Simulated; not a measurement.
# N2 on Ru (Ruthenium) (111), part 3 of 4

Aim: for Ru (Ruthenium), prepare the clean (111) slab, then compare the adsorption sites of N2.

DFT RPBE, scalar-relativistic, plane waves, PAW. Earlier steps stand in the parts before.

### Step 5. Start: N2, hollow (nearest Ru)

input.yaml

```yaml
crystal:
  lattice:
    - [4.734202282, 0.0, 0.0]
    - [-2.367101141, 4.5277031494, 0.0]
    - [0.0, 0.0, 26.6145186781]
  atoms:
    - { symbol: Ru, position: [0.2347241705, 0.1361150076, 0.3193745527] }
    - { symbol: Ru, position: [0.1286138387, 0.5905610107, 0.3438518644] }
    - { symbol: Ru, position: [0.6891701735, 0.0450070137, 0.368329176] }
    - { symbol: Ru, position: [0.5830598417, 0.4994530168, 0.3928064877] }
    - { symbol: Ru, position: [0.1436161766, 0.9538990198, 0.4172837993] }
    - { symbol: Ru, position: [0.0380067725, 0.4073790641, 0.4406965301] }
    - { symbol: Ru, position: [0.5929520759, 0.8605784856, 0.4650191035] }
    - { symbol: Ru, position: [0.4962899285, 0.3191512342, 0.4910825372] }
    - { symbol: Ru, position: [0.0565090883, 0.7683383913, 0.5150821689] }
    - { symbol: Ru, position: [0.9460088704, 0.2223612383, 0.5360034289] }
    - { symbol: Ru, position: [0.5121331296, 0.6819045825, 0.5569924754] }
    - { symbol: "N", position: [0.4680502901, 0.0422090197, 0.6080924039] }
    - { symbol: "N", position: [0.4680502901, 0.0422090197, 0.6494232283] }
basis:
  ecutwfc: 420
kpoints:
  mp_grid: { grid: [7, 7, 1] }
hamiltonian:
  xc: rpbe
scf:
  occupations: { method: gaussian, width: 0.1 }
output:
  forces: true
  eigenvalues: true
relax:
  adjacent_minimum: "off"
  f_tol: 0.03
  max_steps: 70
  constraints: [{ sites: [0, 1, 2, 3, 4] }]
efield:
  axis: 3
  dipole_correction: true
```

On the command line:

```bash
dft run input.yaml --threads 2 --pin off --max-ram 5120MiB --backend cpu --events-out ev --progress --plain --runs-dir out
```

Output:

```text
Warning: RAYON_NUM_THREADS=2 ignored (pool sized by the plan → 2); use --threads N
Engine: dft, x86_64-unknown-linux-gnu
Pseudopotentials: kind: paw
Pseudopotential: Ru, paw, valence charge 16, recommended cutoff 420 eV (normal), Ru.paw
Pseudopotential: N, paw, valence charge 5, recommended cutoff 420 eV (normal), N.paw
Functional definition: RPBE
  parameter kappa = 0.804
  parameter beta = 0.06672455060314922
  exchange = rpbe_x(kappa = kappa, mu = beta*pi^2/3)
  correlation = pbe_c(beta = beta)
Crystal: 13 atoms, lattice volume = 570.484 Å³
Basis set: ecut = 420 eV, 11157 PW (Γ), exchange–correlation on 64×72×360 points (8 copies of the dense FFT grid, shifted against one another)
Bands: 112, of which v1, the nominal top of the filled ones, is band 93 counted from 1 (92 counted from 0)
Symmetry: 1 space group operations
Space group: P1 (ITA 1), of the structure as read, at distance tolerance 8.3e-5 Å
k-points: 25 of 49 (time reversal used)
Non-local potential: Ru, projectors of the file, l = 0: 3, l = 1: 2, l = 2: 2, l = 3: 1
Non-local potential: N, projectors of the file, l = 0: 2, l = 1: 2, l = 2: 1
PAW form: soft (Blöchl's): semilocal exchange-correlation on the pseudo side does not see the compensation charge
PAW frozen core: Ru, regenerated for the run's functional, and the local potential with it (the file was generated under x = pbe(κ = 0.804, μ = 0.2195149727645171), c = pbe(β = 0.06672455060314922))
PAW frozen core: N, regenerated for the run's functional, and the local potential with it (the file was generated under x = pbe(κ = 0.804, μ = 0.2195149727645171), c = pbe(β = 0.06672455060314922))
PAW one-centre angular grid: Ru, 590 points (default); XC on 64 Gauss nodes
PAW one-centre angular grid: N, 110 points (default); XC on 64 Gauss nodes
Initial density: superposition of atomic densities (neutral atoms: chi_scale 0, normalization atom), corrected by the library's trained network
Initial wavefunctions: pseudopotential atomic-orbital guess
Functional: x = rpbe, c = pbe(β = 0.06672455060314922)
SCF iter   1: F=—  HF=-65508.546497 eV  |F-HF|=—  |Δ(HF+E_count)|=         —  Δρ=8.54e-3  dr2=2.67e0  ethr=1.77e-3  p=-0.158 e·Å  D=-5.01e-2 V/Å  ΔV_dip=1.33 eV  dr2_dipole=9.73e-1  V_vac-E_F(+/−)=5.39/4.05 eV  ⟨swp⟩=8.0  Hψ=11948  notcnv=0
efield: sawtooth ramp at fractional position 0.9344 (placed from the atoms, in the widest stretch of the axis that holds none; the zero of the levels goes with the place), width 0.1000; the density the first Hamiltonian is built on has a dipole p = -0.158 e·Å; the dipole correction subtracts the counter field D = -5.01e-2 V/Å, which shifts the + side's vacuum level by +1.33 eV against the − side's; the planar-averaged density in the ramp window peaks in size at 6.1e-6 e/Å³
preconditioner: auto → LDOS  [metal: Δε(μ)=0.011 eV  Ē_g=4.858 eV  σ=0.100 eV  W_gap=0.06  n_scr=108 (ndim 8)  ℏωp=15.4 eV  f_vac=0.623  D(μ)=14.11/eV (n_scr^D=94)  β→1.0]
SCF iter   2: F=—  HF=-65508.440839 eV  |F-HF|=—  |Δ(HF+E_count)|=   1.06e-1  Δρ=4.10e-3  dr2=3.27e-1  ethr=1.43e-3  p=-0.044 e·Å  D=-1.39e-2 V/Å  ΔV_dip=0.37 eV  dr2_dipole=8.53e-2  V_vac-E_F(+/−)=4.51/4.14 eV  ⟨swp⟩=2.0  Hψ=3436  notcnv=0  defer=176
SCF iter   3: F=—  HF=-65508.436853 eV  |F-HF|=—  |Δ(HF+E_count)|=   3.99e-3  Δρ=1.27e-3  dr2=1.78e-2  ethr=1.76e-4  p=-0.047 e·Å  D=-1.49e-2 V/Å  ΔV_dip=0.40 eV  dr2_dipole=4.29e-4  V_vac-E_F(+/−)=4.56/4.16 eV  ⟨swp⟩=2.0  Hψ=4055  notcnv=0  defer=124
SCF iter   4: F=—  HF=-65508.434520 eV  |F-HF|=—  |Δ(HF+E_count)|=   2.33e-3  Δρ=4.80e-4  dr2=2.25e-3  ethr=9.54e-6  p=-0.041 e·Å  D=-1.31e-2 V/Å  ΔV_dip=0.35 eV  dr2_dipole=2.72e-5  V_vac-E_F(+/−)=4.50/4.15 eV  ⟨swp⟩=2.8  Hψ=4269  notcnv=0  defer=124
SCF iter   5: F=—  HF=-65508.434443 eV  |F-HF|=—  |Δ(HF+E_count)|=   7.66e-5  Δρ=1.75e-4  dr2=3.83e-4  ethr=1.21e-6  p=-0.039 e·Å  D=-1.24e-2 V/Å  ΔV_dip=0.33 eV  dr2_dipole=5.14e-5  V_vac-E_F(+/−)=4.48/4.15 eV  ⟨swp⟩=2.8  Hψ=4692  notcnv=0  defer=124
SCF iter   6: F=—  HF=-65508.434443 eV  |F-HF|=—  |Δ(HF+E_count)|=   2.09e-7  Δρ=4.82e-5  dr2=2.46e-5  ethr=2.06e-7  p=-0.039 e·Å  D=-1.23e-2 V/Å  ΔV_dip=0.33 eV  dr2_dipole=4.86e-6  V_vac-E_F(+/−)=4.48/4.15 eV  ⟨swp⟩=2.1  Hψ=3854  notcnv=0  defer=130
SCF iter   7: F=-65508.434464 eV  HF=-65508.434461 eV  |F-HF|=3.02e-6  |Δ(HF+E_count)|=   1.82e-5  Δρ=1.84e-5  dr2=3.09e-6  ethr=1.21e-8  p=-0.039 e·Å  D=-1.23e-2 V/Å  ΔV_dip=0.33 eV  dr2_dipole=7.47e-10  V_vac-E_F(+/−)=4.48/4.15 eV  ⟨swp⟩=14.3  Hψ=12946  notcnv=0
SCF 1 converged in 7 iterations: F = -65508.434464 eV  dr2 = 3.09e-6
relax step   1: F+E_penalty+E_count = -65508.43446411 eV  Δ(F+E_penalty+E_count) = +0.000e0 eV  max|allowed force component| = 3.285e0 eV/Å  Δτ_max = 0.0000 Å  (7 SCF iters, dr2 threshold 2.25e-5 eV, accepted)
[... from here on, the SCF cycles and remarks between the steps are left out ...]
relax step   2: F+E_penalty+E_count = -65508.70602242 eV  Δ(F+E_penalty+E_count) = -2.716e-1 eV  max|allowed force component| = 1.672e0 eV/Å  Δτ_max = 0.1946 Å  (6 SCF iters, dr2 threshold 1.00e-4 eV, accepted)
relax step   3: F+E_penalty+E_count = -65508.89319742 eV  Δ(F+E_penalty+E_count) = -1.872e-1 eV  max|allowed force component| = 3.805e0 eV/Å  Δτ_max = 0.1950 Å  (6 SCF iters, dr2 threshold 1.00e-4 eV, accepted)
relax step   4: F+E_penalty+E_count = -65509.15815741 eV  Δ(F+E_penalty+E_count) = -2.650e-1 eV  max|allowed force component| = 3.564e0 eV/Å  Δτ_max = 0.1948 Å  (5 SCF iters, dr2 threshold 1.00e-4 eV, accepted)
relax step   5: F+E_penalty+E_count = -65509.32557761 eV  Δ(F+E_penalty+E_count) = -1.674e-1 eV  max|allowed force component| = 2.340e0 eV/Å  Δτ_max = 0.2000 Å  (5 SCF iters, dr2 threshold 1.00e-4 eV, accepted)
relax step   6: F+E_penalty+E_count = -65509.42865058 eV  Δ(F+E_penalty+E_count) = -1.031e-1 eV  max|allowed force component| = 4.900e-1 eV/Å  Δτ_max = 0.1944 Å  (6 SCF iters, dr2 threshold 1.00e-4 eV, accepted)
relax step   7: F+E_penalty+E_count = -65509.46067472 eV  Δ(F+E_penalty+E_count) = -3.202e-2 eV  max|allowed force component| = 3.393e-1 eV/Å  Δτ_max = 0.2000 Å  (6 SCF iters, dr2 threshold 1.50e-5 eV, accepted)
relax step   8: F+E_penalty+E_count = -65509.47914492 eV  Δ(F+E_penalty+E_count) = -1.847e-2 eV  max|allowed force component| = 3.850e-1 eV/Å  Δτ_max = 0.1952 Å  (7 SCF iters, dr2 threshold 7.20e-6 eV, accepted)
relax step   9: F+E_penalty+E_count = -65509.49375260 eV  Δ(F+E_penalty+E_count) = -1.461e-2 eV  max|allowed force component| = 8.080e-2 eV/Å  Δτ_max = 0.2000 Å  (5 SCF iters, dr2 threshold 7.11e-5 eV, accepted)
relax step  10: F+E_penalty+E_count = -65509.50230175 eV  Δ(F+E_penalty+E_count) = -8.549e-3 eV  max|allowed force component| = 3.731e-2 eV/Å  Δτ_max = 0.2000 Å  (8 SCF iters, accepted)
relax step  11: F+E_penalty+E_count = -65509.50562217 eV  Δ(F+E_penalty+E_count) = -3.320e-3 eV  max|allowed force component| = 4.565e-1 eV/Å  Δτ_max = 0.1991 Å  (8 SCF iters, accepted)
relax step  12: F+E_penalty+E_count = -65509.50750015 eV  Δ(F+E_penalty+E_count) = -1.878e-3 eV  max|allowed force component| = 2.248e-1 eV/Å  Δτ_max = 0.0964 Å  (5 SCF iters, dr2 threshold 4.44e-5 eV, accepted)
relax step  13: F+E_penalty+E_count = -65509.50823170 eV  Δ(F+E_penalty+E_count) = -7.315e-4 eV  max|allowed force component| = 1.034e-2 eV/Å  Δτ_max = 0.0724 Å  (5 SCF iters, dr2 threshold 1.23e-5 eV, accepted)
relax step  14: F+E_penalty+E_count = -65509.50823257 eV  Δ(F+E_penalty+E_count) = -8.725e-7 eV  max|allowed force component| = 1.033e-2 eV/Å  Δτ_max = 0.0000 Å  (4 SCF iters, accepted)
relax step  15: F+E_penalty+E_count = -65509.50844202 eV  Δ(F+E_penalty+E_count) = -2.095e-4 eV  max|allowed force component| = 1.931e-2 eV/Å  Δτ_max = 0.0555 Å  (7 SCF iters, accepted)
relax step  16: F+E_penalty+E_count = -65509.50850273 eV  Δ(F+E_penalty+E_count) = -6.071e-5 eV  max|allowed force component| = 2.345e-2 eV/Å  Δτ_max = 0.0487 Å  (7 SCF iters, accepted)
SCF converged after 7 iterations
Free energy (F): -65509.508503 eV
Harris-Foulkes:  -65509.508503 eV  (|F-HF|=8.42e-8)
Internal energy: -65509.434871 eV  (E = F + TS)
E sigma→0 (E₀):  -65509.471687 eV
Entropy (-TS):   -0.073632 eV (-5.664 meV/atom)
Fermi energy:    3.096363 eV
Dipole field:    D = -0.038455 V/Å  (p = -0.121237 e·Å, saw-weighted, corrected)
Work function:   Φ+ = 5.2374 eV   Φ− = 4.2140 eV
Levels:          The Fermi level and band energies are counted from a zero that moves with the ramp; work functions are not
--- Per-component energies (eV) ---
  E_band       = -4197.826801
  E_kinetic    = 5891.531799
  E_local      = -331192.486624  (includes V_loc(G=0)·N_el)
  E_nonlocal   = 3866.549899
  E_hartree    = 161237.135507
  E_xc         = -2200.640602
  E_vxc        = -2758.106270  (∫ρ·V_xc dr)
  E_paw        = -38406.994582  (= ΣΔE_a)
  E_vpaw       = -2473.454639  (= ΣTr[D̂ρ^β])
  E_aug_tail   = -0.001744  (compensation charges beyond the density's cutoff)
  E_efield     = 0.002331  (sawtooth field / dipole correction)
  E_vefield    = -6.137227  (∫n·V_field dr)
  E_ewald      = 135296.607893
  E_core_change = -1.138749  (= ΣΔE_core)
  E_smearing   = -0.073632  (= −TS)
  E_closure    = 0.000000  (closes the sum)
  Σ components = -65509.508503   (vs F -65509.508503, Δ=0.00e0)
--- Forces (eV/Å), atoms counted from 1 ---
  atom   1  Ru     0.16892926    -0.06044127     1.59473253
  atom   2  Ru    -0.15043119     0.02817718     0.40114238
  atom   3  Ru     0.09350786     0.24396799    -0.60929990
  atom   4  Ru     0.16115120    -0.30875716    -0.84013952
  atom   5  Ru    -0.27591802     0.09830037    -0.53750585
  atom   6  Ru    -0.00016365     0.00087706     0.00017608
  atom   7  Ru     0.00217737    -0.00317281    -0.00111031
  atom   8  Ru     0.00169043     0.00270819    -0.00032394
  atom   9  Ru    -0.00125580    -0.00181444    -0.00414169
  atom  10  Ru     0.00081360    -0.00150618     0.00132252
  atom  11  Ru     0.00019229     0.00126150     0.00061860
  atom  12  N     -0.00631857     0.00371414     0.01798753
  atom  13  N      0.00564336    -0.00331070    -0.02345279
  max |Σ_I F_I| component: 1.81e-5 eV/Å
--- Band table (eV; the first three rows and the last of 25) ---
  k-point 0: bands = ["-70.0158", "-69.9093", "-69.8973", "-69.8639", "-69.8306", "-69.7087", "-69.6758", "-69.5148", "-69.4758", "-69.4232", "-69.1742", "-40.4041", "-40.3400", "-40.3203", "-40.2045", "-40.1405", "-40.0856", "-40.0665", "-40.0162", "-39.9902", "-39.9278", "-39.8204", "-39.7706", "-39.7643", "-39.7431", "-39.6971", "-39.6322", "-39.6299", "-39.5952", "-39.5835", "-39.5478", "-39.5362", "-39.5061", "-39.4843", "-39.4754", "-39.4437", "-39.3817", "-39.3189", "-39.3076", "-39.2528", "-39.1967", "-39.1535", "-39.0976", "-39.0583", "-20.0258", "-7.3939", "-3.9975", "-3.7295", "-3.6875", "-3.1537", "-2.4122", "-2.3082", "-2.2577", "-2.2329", "-1.5457", "-1.4846", "-1.4531", "-1.3045", "-1.1643", "-1.0649", "-0.8984", "-0.8733", "-0.7232", "-0.6882", "-0.3655", "-0.1712", "0.1095", "0.2596", "0.3764", "0.4850", "0.5953", "0.6156", "0.7675", "0.7977", "1.0212", "1.0448", "1.0599", "1.2071", "1.2273", "1.4327", "1.5171", "1.5908", "1.6640", "1.7479", "1.9180", "1.9536", "2.0331", "2.2285", "2.2865", "2.3850", "2.6058", "2.7271", "2.9185", "3.0822", "3.1959", "3.3915", "3.5238", "3.6188", "3.7537", "3.9214", "3.9549", "4.2025", "4.2414", "4.2472", "4.3332", "4.5375", "4.7750", "5.3895", "5.8065", "6.2155", "6.4113", "7.1834"]
[... 3 lines left out ...]
--- Relaxed structure (16 steps of the walk, 16 accepted, 0 SCFs on fresh bases) ---
  F+E_penalty+E_count = -65509.50850273 eV   max|allowed force component| = 2.345e-2 eV/Å
  atoms:
    - { symbol: Ru, position: [0.2347241705, 0.1361150076, 0.3193745527] }
    - { symbol: Ru, position: [0.1286138387, 0.5905610107, 0.34385186440000004] }
    - { symbol: Ru, position: [0.6891701735, 0.0450070137, 0.36832917600000004] }
    - { symbol: Ru, position: [0.5830598417000001, 0.4994530168, 0.39280648770000004] }
    - { symbol: Ru, position: [0.14361617659999998, 0.9538990197999999, 0.41728379930000004] }
    - { symbol: Ru, position: [0.03815359817499936, 0.40661827278524876, 0.4412216853375355] }
    - { symbol: Ru, position: [0.5916252446417318, 0.8608575201789787, 0.46493025708317703] }
    - { symbol: Ru, position: [0.4957183859541211, 0.3216155918913099, 0.4902060611025044] }
    - { symbol: Ru, position: [0.057481180446775915, 0.7729385937756822, 0.5142134546437764] }
    - { symbol: Ru, position: [0.9453192895785327, 0.22650790553590452, 0.5358374997631667] }
    - { symbol: Ru, position: [0.5125350586986028, 0.6819416946588005, 0.5591284573059622] }
    - { symbol: N, position: [0.4825491798194097, -0.26744785566494467, 0.6332741018221415] }
    - { symbol: N, position: [0.4669087757144751, -0.2454323569503989, 0.6751564738410004] }
```

It took 48 min on 2 threads of AMD EPYC (Zen 3), shared host; peak memory 1.7 GiB.

Relaxation path:

```csv
step,energy from step 1 (eV/cell),largest force component (eV/Å)
1,0.0000,3.2847
2,-0.2716,1.6715
3,-0.4587,3.8050
4,-0.7237,3.5642
5,-0.8911,2.3397
6,-0.9942,0.4900
7,-1.0262,0.3393
8,-1.0447,0.3850
9,-1.0593,0.0808
10,-1.0678,0.0373
11,-1.0712,0.4566
12,-1.0730,0.2248
13,-1.0738,0.0103
14,-1.0738,0.0103
15,-1.0740,0.0193
16,-1.0740,0.0235
```

Step 1 is the start.

From the log: work function 5.24 eV (top face), 4.21 eV (bottom face); dipole along +c -0.121 e·Å per cell.

(Part 3 of 4 ends here.)
